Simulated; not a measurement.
# NbAs: response to strain

NbAs is deformed so: equal xx and yy strain of +1 %. What stress and forces result, by LAPW and PAW?

Method: DFT LDA, scalar-relativistic.

4 further runs of the same task are left out: 4 that didn't finish. Runs told in other sessions of the task aren't counted.

## Step 1: The system as given

It takes space group I4_1md (No. 109, tetragonal). Conventional cell: a = 3.452 Å, b = 3.452 Å, c = 11.680 Å, α = 90.00°, β = 90.00°, γ = 90.00°. Nb (site symmetry 2mm) has 6 As at 2.60 to 2.63 Å in its first shell of neighbours. Around As (site symmetry 2mm) lie 6 Nb at 2.60 to 2.63 Å.

Structure file:

```xyz
4
Lattice="-1.7258 1.7258 5.8400 1.7258 -1.7258 5.8400 1.7258 1.7258 -5.8400" Properties=species:S:1:pos:R:3 pbc="T T T"
Nb    0.0000    0.0000    8.7600
Nb    0.0000    1.7258    0.0000
As    0.0000    0.0000    1.9389
As    0.0000    1.7258    4.8589
```

Atoms are numbered in the order of the input: Nb1, Nb2, As3, As4.

## Step 2: The deformed structure

Space group I4_1md before, I4_1md after.

## Step 3: All-electron LAPW

input.yaml

```yaml
crystal:
  lattice:
    - [-1.7431085, 1.7431085, 5.84]
    - [1.7431085, -1.7431085, 5.84]
    - [1.7431085, 1.7431085, -5.84]
  atoms:
    - { symbol: Nb, position: [0.75, 0.75, 0.0] }
    - { symbol: Nb, position: [0.5, 0.0, 0.5] }
    - { symbol: As, position: [0.166, 0.166, 0.0] }
    - { symbol: As, position: [0.916, 0.416, 0.5] }
kpoints:
  mp_grid: { grid: [15, 15, 15] }
  band_path:
    path:
      - [0.0, 0.0, 0.0]
      - [0.0, 0.0, 0.5]
      - [0.25, 0.25, 0.25]
      - [0.0, 0.5, 0.0]
      - [0.0, 0.0, 0.0]
      - [0.5, 0.5, -0.5]
      - [0.2722722019, 0.7277277981, -0.2722722019]
      - [-0.2722722019, 0.2722722019, 0.2722722019]
      - [0.0, 0.0, 0.0]
    npoints: 5
scf:
  occupations: { method: fermi_dirac, width: 0.08 }
hamiltonian:
  xc: lda
  pseudopotentials: { kind: all_electron, lapw: { basis_error: 0.0005 } }
output:
  forces: true
  stress: true
  eigenvalues: true
```

On the command line:

```
$ dft run input.yaml --threads 1 --pin off --max-ram 4096MiB --backend cpu --events-out ev --progress --plain --runs-dir out
```

The program printed, cut to the lines that bear on the results:

```text
LAPW: plane waves up to 8.647 Å⁻¹, error target 5.0e-4 eV per atom; small_component_spin mean_spin; As in spheres of 1.303 Å, 23 of its electrons in bands, Dirac shells []; Nb in spheres of 1.304 Å, 31 of its electrons in bands, Dirac shells []
[...]
Pseudopotentials: kind: all_electron
Pseudopotential: Nb, LAPW, valence charge 31, Koelling and Harmon's equation, gaussian nucleus
Pseudopotential: As, LAPW, valence charge 23, Koelling and Harmon's equation, gaussian nucleus
Functional definition: SPW92
[...]
Crystal: 4 atoms, lattice volume = 70.978 Å³
Basis set: ecut = 284.87019651187325 eV, 765 PW (Γ), FFT grids on a1+a3, a2+a3, a3, exchange–correlation at level 2
Bands: 65, of which v1, the nominal top of the filled ones, is band 54 counted from 1 (53 counted from 0)
Symmetry: 8 space group operations
Space group: I41md (ITA 109), of the structure as read, at distance tolerance 4.1e-5 Å
k-points: 288 of 3375 (time reversal used)
[...]
SCF iter   1: F=—  HF=-330560.447687 eV  |F-HF|=—  |Δ(HF+E_count)|=         —  Δρ=6.09e-2  dr2=4.17e0  ethr=3.86e-3  ⟨swp⟩=2.0  Hψ=111399  notcnv=0
[...]
the basis was enlarged: its passes take 150.8 KiB over the memory plan, 1 of 1 planned eigensolver slots
[...]
SCF iter  10: F=-330558.463805 eV  HF=-330558.463806 eV  |F-HF|=8.14e-8  |Δ(HF+E_count)|=   9.27e-8  Δρ=6.59e-6  dr2=6.71e-8  ethr=3.81e-10  ⟨swp⟩=2.0  Hψ=56054  notcnv=0
[...]
NSCF: frozen V_eff on 41 k-points
SCF converged after 10 iterations
Free energy (F): -330558.463805 eV
[...]
E sigma→0 (E₀):  -330558.455987 eV
Entropy (-TS):   -0.015638 eV (-3.909 meV/atom)
Fermi energy:    17.105290 eV
[...]
--- Forces (eV/Å), atoms counted from 1 ---
  atom   1  Nb     0.00000000     0.00000000    -0.29952078
  atom   2  Nb     0.00000000     0.00000000    -0.29952078
  atom   3  As     0.00000000    -0.00000000     0.29952051
  atom   4  As    -0.00000000    -0.00000000     0.29952051
[...]
--- Stress (GPa, compression-positive) ---
       -9.871080       0.000000      -0.000000
        0.000000      -9.871080       0.000000
       -0.000000       0.000000      -6.454043
  P = ⅓ Tr σ = -8.7321 GPa (-87.321 kbar)
--- Band table (eV; the first three rows and the last of 288) ---
[...]
```

Wall time 5.5 min (1 thread of Intel Xeon 6975P-C (Granite Rapids), shared host); peak memory 2.2 GiB.

Read from it: pressure -8.73 GPa; no gap; largest force 0.300 eV/Å.

## Step 4: PAW with frozen cores

input.yaml

```yaml
crystal:
  lattice:
    - [-1.7431085, 1.7431085, 5.84]
    - [1.7431085, -1.7431085, 5.84]
    - [1.7431085, 1.7431085, -5.84]
  atoms:
    - { symbol: Nb, position: [0.75, 0.75, 0.0] }
    - { symbol: Nb, position: [0.5, 0.0, 0.5] }
    - { symbol: As, position: [0.166, 0.166, 0.0] }
    - { symbol: As, position: [0.916, 0.416, 0.5] }
kpoints:
  mp_grid: { grid: [15, 15, 15] }
scf:
  occupations: { method: fermi_dirac, width: 0.08 }
hamiltonian:
  xc: lda
  pseudopotentials: { kind: paw }
output:
  forces: true
  stress: true
  eigenvalues: true
  efg: { contact_densities: true }
  write_density: true
  write_potential: true
  elf: true
  volumetric_format: npy
```

On the command line:

```
$ dft run input.yaml --threads 1 --pin off --max-ram 4096MiB --backend cpu --events-out ev --progress --plain --runs-dir out
```

The program printed:

```text
basis.fft_grid_basis auto: the FFT boxes are laid along the combinations [[1, -1, 0], [0, 1, 0], [1, 0, 1]] of the cell's own vectors, 4.930, 6.339 and 3.486 Å long. The dense box has 36×45×24 points. Along the cell's own vectors, as sized, it would have 45×45×45, 2.34 times as many. Of the 8 symmetry operations that the crystal satisfies within crystal.symmetry.tolerance (time reversal apart; of a slab, those that keep its plane) the dense box along the cell's own vectors carries 8, and the one as laid loses 7 of those. basis.fft_grid_basis: typed keeps the cell's own vectors: state it where this run's energies or levels are differenced outside the engine with another run's, or held beside a run that keeps those vectors. Those combinations have planes normal to reciprocal vector 3, as the cell's own vectors have. Each planar average written beside output.write_density, output.write_potential has a row for each plane of the box: 24. The volumetric files lie along those combinations, not along the cell's own vectors: a cube or XSF file states them, and fields.json those of NumPy files.
Nb: output.efg is read without spin–orbit coupling, which moves field gradients at and beside such atoms by some per cent and up to a factor of two; PAW files take it under magnetization.noncollinear and magnetization.spin_orbit
Engine: dft
Pseudopotentials: kind: paw
Pseudopotential: Nb, paw, valence charge 13, recommended cutoff 420 eV (normal)
Pseudopotential: As, paw, valence charge 15, recommended cutoff 420 eV (normal)
[... 1 set-up line as earlier in the session ...]
  exchange = slater_x
  correlation = pw_c
Crystal: 4 atoms, lattice volume = 70.978 Å³
Basis set: ecut = 420 eV, 1395 PW (Γ), FFT grids on a1−a2, a2, a1+a3
Bands: 34, of which v1, the nominal top of the filled ones, is band 28 counted from 1 (27 counted from 0)
[... 2 set-up lines as earlier in the session ...]
k-points: 288 of 3375 (time reversal used)
Non-local potential: Nb, projectors of the file, l = 0: 3, l = 1: 2, l = 2: 2, l = 3: 1
Non-local potential: As, projectors of the file, l = 0: 2, l = 1: 2, l = 2: 3, l = 3: 1
PAW form: soft (Blöchl's): semilocal exchange-correlation on the pseudo side does not see the compensation charge
PAW frozen core: Nb, regenerated for the run's functional, and the local potential with it (the file was generated under x = pbe(κ = 0.804, μ = 0.2195149727645171), c = pbe(β = 0.06672455060314922))
PAW frozen core: As, regenerated for the run's functional, and the local potential with it (the file was generated under x = pbe(κ = 0.804, μ = 0.2195149727645171), c = pbe(β = 0.06672455060314922))
PAW one-centre angular grid: Nb, 590 points (default); XC on 64 Gauss nodes
PAW one-centre angular grid: As, 590 points (default); XC on 64 Gauss nodes
Initial density: superposition of atomic densities (neutral atoms: chi_scale 0, normalization atom), corrected by the library's trained network
Initial wavefunctions: pseudopotential atomic-orbital guess
Functional: x = slater, c = lda
SCF iter   1: F=—  HF=-18435.526480 eV  |F-HF|=—  |Δ(HF+E_count)|=         —  Δρ=1.01e-2  dr2=5.02e-2  ethr=1.77e-3  ⟨swp⟩=5.5  Hψ=39028  notcnv=0
preconditioner: auto → Kerker (q_TF=auto, 2.623 Å⁻¹)  [metal: Δε(μ)=0.036 eV  Ē_g=6.833 eV  σ=0.080 eV  W_gap=0.11  n_scr=24 (ndim 8)  ℏωp=19.7 eV  f_vac=0.000  D(μ)=0.65/eV (n_scr^D=2)]
SCF iter   2: F=—  HF=-18435.517337 eV  |F-HF|=—  |Δ(HF+E_count)|=   9.14e-3  Δρ=5.63e-3  dr2=1.58e-2  ethr=8.96e-5  ⟨swp⟩=1.0  Hψ=12096  notcnv=0
SCF iter   3: F=—  HF=-18435.513618 eV  |F-HF|=—  |Δ(HF+E_count)|=   3.72e-3  Δρ=6.58e-4  dr2=3.01e-4  ethr=2.83e-5  ⟨swp⟩=2.0  Hψ=12471  notcnv=0
SCF iter   4: F=—  HF=-18435.513528 eV  |F-HF|=—  |Δ(HF+E_count)|=   8.94e-5  Δρ=1.37e-4  dr2=1.78e-5  ethr=5.37e-7  ⟨swp⟩=2.0  Hψ=17275  notcnv=0
SCF iter   5: F=—  HF=-18435.513490 eV  |F-HF|=—  |Δ(HF+E_count)|=   3.84e-5  Δρ=9.04e-5  dr2=7.00e-6  ethr=3.17e-8  ⟨swp⟩=2.0  Hψ=17015  notcnv=0
SCF iter   6: F=—  HF=-18435.513489 eV  |F-HF|=—  |Δ(HF+E_count)|=   1.25e-6  Δρ=2.81e-5  dr2=7.96e-7  ethr=1.25e-8  ⟨swp⟩=2.0  Hψ=10852  notcnv=0
SCF iter   7: F=-18435.513488 eV  HF=-18435.513488 eV  |F-HF|=2.42e-8  |Δ(HF+E_count)|=   2.72e-7  Δρ=6.72e-6  dr2=3.72e-8  ethr=1.79e-10  ⟨swp⟩=8.0  Hψ=70008  notcnv=0
the search or the solves at the SCF's close seem to have found levels that the self-consistency loop had missed (the run counts 1). By its estimate they hold under 1e-12 electrons; where the run keeps them, the occupations were computed again with them
SCF 1 converged in 7 iterations: F = -18435.513488 eV  dr2 = 3.72e-8
  Residual-converged pass: ⟨swp⟩=1.0  Hψ=10949  notcnv=0  max |occ|·‖R‖ = 7.0e-9 eV (tolerance 1.0e-8 eV)  dr2=3.72e-8  dr2_onsite=1.69e-8  max |Δocc| = 3.6e-13
SCF converged after 7 iterations
Free energy (F): -18435.513488 eV
Harris-Foulkes:  -18435.513488 eV  (|F-HF|=2.42e-8)
Internal energy: -18435.497834 eV  (E = F + TS)
E sigma→0 (E₀):  -18435.505661 eV
Entropy (-TS):   -0.015654 eV (-3.914 meV/atom)
Fermi energy:    15.612049 eV
--- Per-component energies (eV) ---
  E_band       = -521.704296
  E_kinetic    = 997.865561
  E_local      = -4416.964125  (includes V_loc(G=0)·N_el)
  E_nonlocal   = -1081.156719
  E_hartree    = 2167.631522
  E_xc         = -508.261786
  E_vxc        = -586.486863  (∫ρ·V_xc dr)
  E_paw        = -9439.202537  (= ΣΔE_a)
  E_vpaw       = 229.770124  (= ΣTr[D̂ρ^β])
  E_aug_tail   = 0.000030  (compensation charges beyond the density's cutoff)
  E_ewald      = -6160.411629
  E_core_change = 5.001849  (= ΣΔE_core)
  E_smearing   = -0.015654  (= −TS)
  E_closure    = -0.000000  (closes the sum)
  Σ components = -18435.513488   (vs F -18435.513488, Δ=0.00e0)
--- Forces (eV/Å), atoms counted from 1 ---
  atom   1  Nb    -0.00000000    -0.00000000    -0.29972301
  atom   2  Nb     0.00000000    -0.00000000    -0.29972301
  atom   3  As    -0.00000000    -0.00000000     0.29970745
  atom   4  As     0.00000000     0.00000000     0.29970745
  max |Σ_I F_I| component: 3.11e-5 eV/Å
--- Stress (GPa, compression-positive) ---
       -9.869243      -0.000000      -0.000000
       -0.000000      -9.869243      -0.000000
       -0.000000       0.000000      -6.449504
  P = ⅓ Tr σ = -8.7293 GPa (-87.293 kbar)
--- PAW observables at the nuclei: V_zz in 10²¹ V/m², potentials from the cell's mean, atoms counted from 1 ---
  atom   1  Nb V_zz =    +2.408373   η = 0.0123   by run symmetry: allowed
            electrostatic potential = -6141.595853 V   contact ρ = 538561.993328 e/Å³
  atom   2  Nb V_zz =    +2.408373   η = 0.0123   by run symmetry: allowed
            electrostatic potential = -6141.595853 V   contact ρ = 538561.993328 e/Å³
  atom   3  As V_zz =    +2.395302   η = 0.6383   by run symmetry: allowed
            electrostatic potential = -4522.234672 V   contact ρ = 234341.974088 e/Å³
  atom   4  As V_zz =    +2.395302   η = 0.6383   by run symmetry: allowed
            electrostatic potential = -4522.234672 V   contact ρ = 234341.974088 e/Å³
--- Band table (eV; the first three rows and the last of 288) ---
  k-point 0: bands = ["-39.3876", "-39.3601", "-19.9563", "-19.9563", "-19.9400", "-19.9361", "-19.9332", "-19.9318", "-19.9270", "-19.9270", "-19.9269", "-19.9244", "-15.6395", "-15.5506", "-15.5506", "-15.3927", "-15.3927", "-15.3370", "2.4818", "4.7164", "9.5333", "12.9003", "13.3611", "13.3611", "13.6796", "14.0517", "14.2367", "14.2367", "16.2854", "16.8676", "17.9798", "18.5067", "18.5067", "19.2736"]
  k-point 1: bands = ["-39.3864", "-39.3596", "-19.9566", "-19.9560", "-19.9397", "-19.9360", "-19.9339", "-19.9326", "-19.9272", "-19.9269", "-19.9257", "-19.9240", "-15.6352", "-15.5586", "-15.5567", "-15.4011", "-15.3982", "-15.3365", "2.5866", "4.7454", "9.6020", "12.6280", "13.2920", "13.4065", "13.5311", "13.8446", "14.2663", "14.4450", "16.1282", "16.6875", "17.9341", "18.3129", "18.6661", "19.1136"]
  k-point 2: bands = ["-39.3830", "-39.3580", "-19.9576", "-19.9550", "-19.9388", "-19.9364", "-19.9351", "-19.9345", "-19.9268", "-19.9267", "-19.9241", "-19.9229", "-15.6258", "-15.5807", "-15.5705", "-15.4232", "-15.4134", "-15.3367", "2.8842", "4.8162", "9.8252", "12.0887", "12.8124", "13.0033", "13.2195", "13.9724", "14.5561", "14.7366", "15.8600", "16.2203", "17.9076", "18.0083", "18.9696", "19.0928"]
  k-point 287: bands = ["-39.3736", "-39.3733", "-19.9578", "-19.9577", "-19.9373", "-19.9373", "-19.9329", "-19.9328", "-19.9262", "-19.9260", "-19.9253", "-19.9253", "-15.5690", "-15.5568", "-15.4902", "-15.4870", "-15.3914", "-15.3842", "3.4343", "3.4437", "11.6846", "11.7547", "12.7648", "12.9697", "13.0744", "13.4143", "14.7882", "15.1031", "16.4297", "16.8727", "17.3828", "17.5083", "18.6433", "18.7184"]
```

Run time: 41 s. Hardware: 1 thread of Intel Xeon 6975P-C (Granite Rapids), shared host; peak memory 0.8 GiB.

Read from it: pressure -8.73 GPa; no gap; largest force 0.300 eV/Å; Vzz Nb1 2.41 (η = 0.01), As3 2.40 (η = 0.64) (10²¹ V/m²).

The fields are shown in the conventional cell of this run's space group, carried over from its grid by interpolation.

Density in a lattice plane of the grid's cell (edges 3.49 and 11.68 Å, at 0.000 of the third edge), which holds Nb and As.

Ten even steps from '0' (0.07 e/Å³) to '9' (26.40 e/Å³):
```
00014100
00029200
00000000
10000000
11000001
10000000
00000000
00000000
00001000
00011100
00001000
00000000
00000000
00000000
00000000
41000001
92000002
00000000
00000000
00000000
```
Columns run along the first of these edges and rows up along the second, over one cell in 8 and 20 even steps from the bottom left corner. Atoms in the plane (fractional): Nb at (0.00, 0.75), Nb at (0.50, 0.50), As at (0.00, 0.17), As at (0.50, 0.92).

ELF in the same plane.

Ten even steps from '0' (0.05) to '9' (0.78):
```
25852585
25731375
12688862
98357538
08613168
98212128
22222222
66311136
52399932
41680861
31289821
11112111
00246420
11245421
77754577
25863685
13751573
87610167
76211126
33667663
```
Columns run along the first of these edges and rows up along the second, over one cell in 8 and 20 even steps from the bottom left corner. Atoms in the plane (fractional): Nb at (0.00, 0.75), Nb at (0.50, 0.50), As at (0.00, 0.17), As at (0.50, 0.92).

Both are smooth fields of the valence electrons: close to the nuclei they are not physical.

Maxima of ELF outside the ion cores: 0.70 beside As, off the lines to its neighbours, 1.1 Å from As; 0.54 between the atoms, 1.9 Å from Nb.

## Step 5: Side by side

Stress (GPa, compression positive):

```csv
method,xx,yy,zz,yz,xz,xy
LAPW,-9.87,-9.87,-6.45,0.00,0.00,0.00
PAW,-9.87,-9.87,-6.45,0.00,0.00,0.00
```

Forces (eV/Å):

```csv
atom,LAPW x,LAPW y,LAPW z,PAW x,PAW y,PAW z
Nb1,0.000,0.000,-0.300,0.000,0.000,-0.300
Nb2,0.000,0.000,-0.300,0.000,0.000,-0.300
As3,0.000,0.000,0.300,0.000,0.000,0.300
As4,0.000,0.000,0.300,0.000,0.000,0.300
```

| method | pressure (GPa) | largest force (eV/Å) | Vzz Nb1 (10²¹ V/m²) | Vzz As3 (10²¹ V/m²) | SCF cycles, by the record's count |
| --- | --- | --- | --- | --- | --- |
| LAPW | -8.73 | 0.300 | – | – | 10 |
| PAW | -8.73 | 0.300 | 2.41 | 2.40 | 7 |

## Step 6: What came out

```
                                 quantity                      value
                                 pressure  LAPW -8.73, PAW -8.73 GPa
largest shear or deviatoric stress (LAPW)                   2.28 GPa
```

**Reading.** The largest part of the stress beyond the pressure is 2.28 GPa in size, in the zz component; the atoms are carried along and not relaxed. No run of the undeformed cell stands beside it, so pressure and stress hold what the given cell had before the change, as far as its symmetry allows. PAW: stress within 0.01 GPa of LAPW, forces within 1 meV/Å.
